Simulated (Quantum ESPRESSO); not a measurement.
# HfTaCN (R3m) in Quantum ESPRESSO: reference runs, part 2 of 2

Quantum ESPRESSO 7.5. The steps go on from the part before.

## Step 7: Single point, PBEsol, 11.80 Å³/atom

Contents of pw.in:

```
&CONTROL
  calculation = 'scf'
  prefix = 'pwscf'
  outdir = './tmp'
  pseudo_dir = './pseudo'
  tstress = .true.
  disk_io = 'nowf'
/
&SYSTEM
  ibrav = 0
  nat = 4
  ntyp = 4
  ecutwfc = 56
  ecutrho = 448
  nbnd = 25
  occupations = 'smearing'
  smearing = 'fd'
  degauss = 0.00367493
/
&ELECTRONS
  conv_thr = 8d-10
  electron_maxstep = 120
  mixing_beta = 0.5
/
ATOMIC_SPECIES
Ta   180.9479 ta_pbesol_v1.uspp.F.UPF
Hf   178.4900 hf_pbesol_v1.uspp.F.UPF
N     14.0070 n_pbesol_v1.2.uspp.F.UPF
C     12.0110 c_pbesol_v1.2.uspp.F.UPF
CELL_PARAMETERS angstrom
   1.6075334187    0.9281098520    5.2733584900
  -1.6075334187    0.9281098520    5.2733584900
   0.0000000000   -1.8562197041    5.2733584900
ATOMIC_POSITIONS crystal
Ta     0.2536610000    0.2536610000    0.2536610000
Hf     0.7470770000    0.7470770000    0.7470770000
N      0.5017360000    0.5017360000    0.5017360000
C      0.9975260000    0.9975260000    0.9975260000
K_POINTS automatic
10 10 10 0 0 0
```

Started as:

```sh
OMP_NUM_THREADS=1 mpirun -n 2 pw.x -nk 2 -in pw.in > pw.out
```

It took 3.9 min on 2 MPI ranks of Arm Neoverse V1, shared host; peak memory 0.6 GiB.

Results (log left out):

```yaml
Free_energy: -4519.9995 eV
Pressure: -13.4 GPa
Band_gap_on_the_k_mesh: none (metal or under the smearing width)
```

## Step 8: Single point, PBEsol, 12.03 Å³/atom

Changes to pw.in since step 7:

```diff
@@ -30,5 +30,5 @@
 CELL_PARAMETERS angstrom
-   1.6075334187    0.9281098520    5.2733584900
-  -1.6075334187    0.9281098520    5.2733584900
-   0.0000000000   -1.8562197041    5.2733584900
+   1.6179722399    0.9341367083    5.3076020371
+  -1.6179722399    0.9341367083    5.3076020371
+   0.0000000000   -1.8682734165    5.3076020371
 ATOMIC_POSITIONS crystal
```

Started as:

```sh
OMP_NUM_THREADS=1 mpirun -n 2 pw.x -nk 2 -in pw.in > pw.out
```

It took 3.9 min on 2 MPI ranks of Arm Neoverse V1, shared host; peak memory 0.62 GiB.

Results (log left out):

```yaml
Free_energy: -4519.9086 eV
Pressure: -18.1 GPa
Band_gap_on_the_k_mesh: none (metal or under the smearing width)
```

## Step 9: Single point, PBEsol, 12.26 Å³/atom

Changes to pw.in since step 8:

```diff
@@ -30,5 +30,5 @@
 CELL_PARAMETERS angstrom
-   1.6179722399    0.9341367083    5.3076020371
-  -1.6179722399    0.9341367083    5.3076020371
-   0.0000000000   -1.8682734165    5.3076020371
+   1.6282780735    0.9400867840    5.3414093310
+  -1.6282780735    0.9400867840    5.3414093310
+   0.0000000000   -1.8801735681    5.3414093310
 ATOMIC_POSITIONS crystal
```

Potentials or basis: GBRV 1.5 PBEsol.

Started as:

```sh
OMP_NUM_THREADS=1 mpirun -n 2 pw.x -nk 2 -in pw.in > pw.out
```

Wall time 4.2 min (2 MPI ranks of Arm Neoverse V1, shared host); peak memory 0.62 GiB.

The run converged. Its results:

* Free energy: -4519.7923 eV
* Pressure: -22.3 GPa
* Band gap on the k mesh: none (metal or under the smearing width)

## Step 10: Equation of state, PBEsol

This step only gathers the single runs of the series.

What came out:

| Item | Value |
| --- | --- |
| Equilibrium volume | 11.25 Å³/atom |
| Bulk modulus at fixed shape and positions | 309 GPa |
| Pressure derivative of the bulk modulus | 4.3 |

Energy against volume, from the lowest point:
```tsv
volume (Å³/atom)	energy (meV/atom)
10.876	12.04
11.107	1.11
11.339	0.00
11.570	7.70
11.802	23.32
12.033	46.04
12.264	75.13
```

Caveat: the cell was scaled at fixed shape and fractional positions, which overstates the stiffness of a crystal with free parameters, most of all of layers and chains.

## Step 11: Single point, PBEsol (atoms moved at random, drawn with an rms of 0.05 Å)

Contents of pw.in:

```
&CONTROL
  calculation = 'scf'
  prefix = 'pwscf'
  outdir = './tmp'
  pseudo_dir = './pseudo'
  tprnfor = .true.
  tstress = .true.
  disk_io = 'nowf'
/
&SYSTEM
  ibrav = 0
  nat = 4
  ntyp = 4
  ecutwfc = 56
  ecutrho = 448
  nbnd = 25
  occupations = 'smearing'
  smearing = 'fd'
  degauss = 0.00367493
/
&ELECTRONS
  conv_thr = 8d-10
  electron_maxstep = 120
  mixing_beta = 0.5
/
ATOMIC_SPECIES
Ta   180.9479 ta_pbesol_v1.uspp.F.UPF
Hf   178.4900 hf_pbesol_v1.uspp.F.UPF
N     14.0070 n_pbesol_v1.2.uspp.F.UPF
C     12.0110 c_pbesol_v1.2.uspp.F.UPF
CELL_PARAMETERS angstrom
   1.5969572348    0.9220036894    5.2386643376
  -1.5969572348    0.9220036894    5.2386643376
   0.0000000000   -1.8440073788    5.2386643376
ATOMIC_POSITIONS crystal
Ta     0.2475330000    0.2606310000    0.2498540000
Hf     0.7541410000    0.7438750000    0.7448160000
N      0.4957770000    0.4898850000    0.5151770000
C      0.9836250000    1.0102650000    0.9976430000
K_POINTS automatic
10 10 10 0 0 0
```

Potentials or basis: GBRV 1.5 PBEsol.

Started as:

```sh
OMP_NUM_THREADS=1 mpirun -n 2 pw.x -nk 2 -in pw.in > pw.out
```

pw.out:

```text
This program is part of the open-source Quantum ESPRESSO suite
     for quantum simulation of materials; please cite
[... 10 lines left out ...]
     --------------------
     sticks:   dense  smooth     PW     G-vecs:    dense   smooth      PW
     Sum        2167    1077    359                50053    17627    3333

     Using Slab Decomposition

     bravais-lattice index     =            0
     lattice parameter (alat)  =      10.4950  a.u.
     unit-cell volume          =     312.3161 (a.u.)^3
     number of atoms/cell      =            4
     number of atomic types    =            4
     number of electrons       =        34.00
     number of Kohn-Sham states=           25
     kinetic-energy cutoff     =      56.0000  Ry
     charge density cutoff     =     448.0000  Ry
     scf convergence threshold =      8.0E-10
     mixing beta               =       0.5000
     number of iterations used =            8  plain     mixing
     Exchange-correlation= SLA  PW   PSX  PSC
                           (   1   4  10   8   0   0   0)

     celldm(1)=  10.495037  celldm(2)=   0.000000  celldm(3)=   0.000000
     celldm(4)=   0.000000  celldm(5)=   0.000000  celldm(6)=   0.000000

     crystal axes: (cart. coord. in units of alat)
               a(1) = (   0.287547   0.166015   0.943269 )
               a(2) = (  -0.287547   0.166015   0.943269 )
               a(3) = (   0.000000  -0.332030   0.943269 )

     reciprocal axes: (cart. coord. in units 2 pi/alat)
               b(1) = (  1.738849  1.003925  0.353381 )
               b(2) = ( -1.738849  1.003925  0.353381 )
               b(3) = (  0.000000 -2.007850  0.353381 )

     PseudoPot. # 1 for Ta read from file:
     ta_pbesol_v1.uspp.F.UPF
     Pseudo is Ultrasoft + core correction, Zval = 13.0
     Generated by new atomic code, or converted to UPF format
     Using radial grid of  921 points,  7 beta functions with:
                l(1) =   0
                l(2) =   0
                l(3) =   1
                l(4) =   1
                l(5) =   2
                l(6) =   2
                l(7) =   3
     Q(r) pseudized with  6 coefficients,  rinner =    1.300   1.300   1.300
                                                       1.300   1.300   1.300
                                                       1.300

     PseudoPot. # 2 for Hf read from file:
     hf_pbesol_v1.uspp.F.UPF
     Pseudo is Ultrasoft + core correction, Zval = 12.0
     Generated by new atomic code, or converted to UPF format
     Using radial grid of  921 points,  8 beta functions with:
                l(1) =   0
                l(2) =   0
                l(3) =   0
                l(4) =   1
                l(5) =   1
                l(6) =   2
                l(7) =   2
                l(8) =   3
     Q(r) pseudized with  6 coefficients,  rinner =    1.200   1.200   1.200
                                                       1.200   1.200   1.200
                                                       1.200

     PseudoPot. # 3 for N  read from file:
     n_pbesol_v1.2.uspp.F.UPF
     Pseudo is Ultrasoft + core correction, Zval =  5.0
     Generated by new atomic code, or converted to UPF format
     Using radial grid of  729 points,  4 beta functions with:
                l(1) =   0
                l(2) =   0
                l(3) =   1
                l(4) =   1
     Q(r) pseudized with  8 coefficients,  rinner =    0.900   0.900   0.900

     PseudoPot. # 4 for C  read from file:
     c_pbesol_v1.2.uspp.F.UPF
     Pseudo is Ultrasoft + core correction, Zval =  4.0
     Generated by new atomic code, or converted to UPF format
     Using radial grid of  721 points,  4 beta functions with:
                l(1) =   0
                l(2) =   0
                l(3) =   1
                l(4) =   1
     Q(r) pseudized with  8 coefficients,  rinner =    1.100   1.100   1.100

     atomic species   valence    mass     pseudopotential
     Ta               13.00   180.94790     Ta( 1.00)
     Hf               12.00   178.49000     Hf( 1.00)
     N                 5.00    14.00700     N ( 1.00)
     C                 4.00    12.01100     C ( 1.00)

     No symmetry found

   Cartesian axes

     site n.     atom                  positions (alat units)
         1        Ta     tau(   1) = (  -0.0037663   0.0014038   0.7150147  )
         2        Hf     tau(   2) = (   0.0029520   0.0013919   2.1155934  )
         3        N      tau(   3) = (   0.0016942  -0.0074195   1.4156946  )
         4        C      tau(   4) = (  -0.0076602  -0.0002318   2.8218197  )

     number of k points=   504  Fermi-Dirac smearing, width (Ry)=  0.0037

     Number of k-points >= 100: set verbosity='high' to print them.

     Dense  grid:    50053 G-vectors     FFT dimensions: (  72,  72,  72)

     Smooth grid:    17627 G-vectors     FFT dimensions: (  50,  50,  50)

     Initial potential from superposition of free atoms

     starting charge      31.9989, renormalised to      34.0000

     negative rho (up, down):  2.136E-01 0.000E+00
     Starting wfcs are   34 randomized atomic wfcs

     Self-consistent Calculation

     iteration #  1     ecut=    56.00 Ry     beta= 0.50
     Davidson diagonalization with overlap
     ethr =  1.00E-02,  avg # of iterations =  2.0

     negative rho (up, down):  2.078E-01 0.000E+00

     total energy              =    -330.57675337 Ry
     estimated scf accuracy    <       4.31950732 Ry

     iteration #  2     ecut=    56.00 Ry     beta= 0.50
     Davidson diagonalization with overlap
     ethr =  1.00E-02,  avg # of iterations =  3.5
[... 87 lines left out ...]
     iteration # 12     ecut=    56.00 Ry     beta= 0.50
     Davidson diagonalization with overlap
     ethr =  8.11E-12,  avg # of iterations =  2.7

     negative rho (up, down):  2.136E-01 0.000E+00

     End of self-consistent calculation

     Number of k-points >= 100: set verbosity='high' to print the bands.

     the Fermi energy is    18.6177 ev

!    total energy              =    -332.21612908 Ry
     estimated scf accuracy    <          1.9E-10 Ry
     smearing contrib. (-TS)   =      -0.00061732 Ry
     internal energy E=F+TS    =    -332.21551175 Ry

     The total energy is F=E-TS. E is the sum of the following terms:
     one-electron contribution =     -15.41900777 Ry
     hartree contribution      =      27.90321143 Ry
     xc contribution           =    -126.44745743 Ry
     ewald contribution        =    -218.25225798 Ry

     convergence has been achieved in  12 iterations

     negative rho (up, down):  2.136E-01 0.000E+00

     Forces acting on atoms (cartesian axes, Ry/au):

     atom    1 type  1   force =    -0.00447203   -0.00972687    0.00084401
     atom    2 type  2   force =    -0.01618350   -0.00912356   -0.00804939
     atom    3 type  3   force =    -0.00605564    0.01689393    0.01001929
     atom    4 type  4   force =     0.02671116    0.00195651   -0.00281391

     Total force =     0.040902     Total SCF correction =     0.000020

     Computing stress (Cartesian axis) and pressure

     negative rho (up, down):  2.136E-01 0.000E+00
          total   stress  (Ry/bohr**3)                   (kbar)     P=      -82.07
  -0.00054943  -0.00002355  -0.00004633          -80.82       -3.46       -6.81
  -0.00002355  -0.00057580   0.00000720           -3.46      -84.70        1.06
  -0.00004633   0.00000720  -0.00054839           -6.81        1.06      -80.67

=------------------------------------------------------------------------------=
   JOB DONE.
=------------------------------------------------------------------------------=
```

It took 12 min on 2 MPI ranks of Arm Neoverse V1, shared host; peak memory 0.92 GiB.

Results:

```
Free energy            : -4520.0307 eV
Pressure               : -8.2 GPa
Largest force          : 0.692 eV/Å
Band gap on the k mesh : none (metal or under the smearing width)
```

Forces on the atoms (eV/Å):
```
Ta  -0.115 -0.250  0.022
Hf  -0.416 -0.235 -0.207
N   -0.156  0.434  0.258
C    0.687  0.050 -0.072
```

## Step 12: Overview

```csv
task,cell,gap on the mesh (eV),pressure (GPa),largest force (eV/Å)
single point,as given,none,-8.2,0.16
equation of state,as given,-,-,-
single point,"atoms moved at random, drawn with an rms of 0.05 Å",none,-8.2,0.69
```

Alike in all rows: level PBEsol; potentials or basis GBRV 1.5 PBEsol; no spin polarisation; k mesh 10 × 10 × 10; cutoff (eV) 762; smearing fermi-dirac 0.05 eV.

Caveats: the cell was scaled at fixed shape and fractional positions, which overstates the stiffness of a crystal with free parameters, most of all of layers and chains (some runs).

Absolute energies hang on the potentials; compare differences alone.
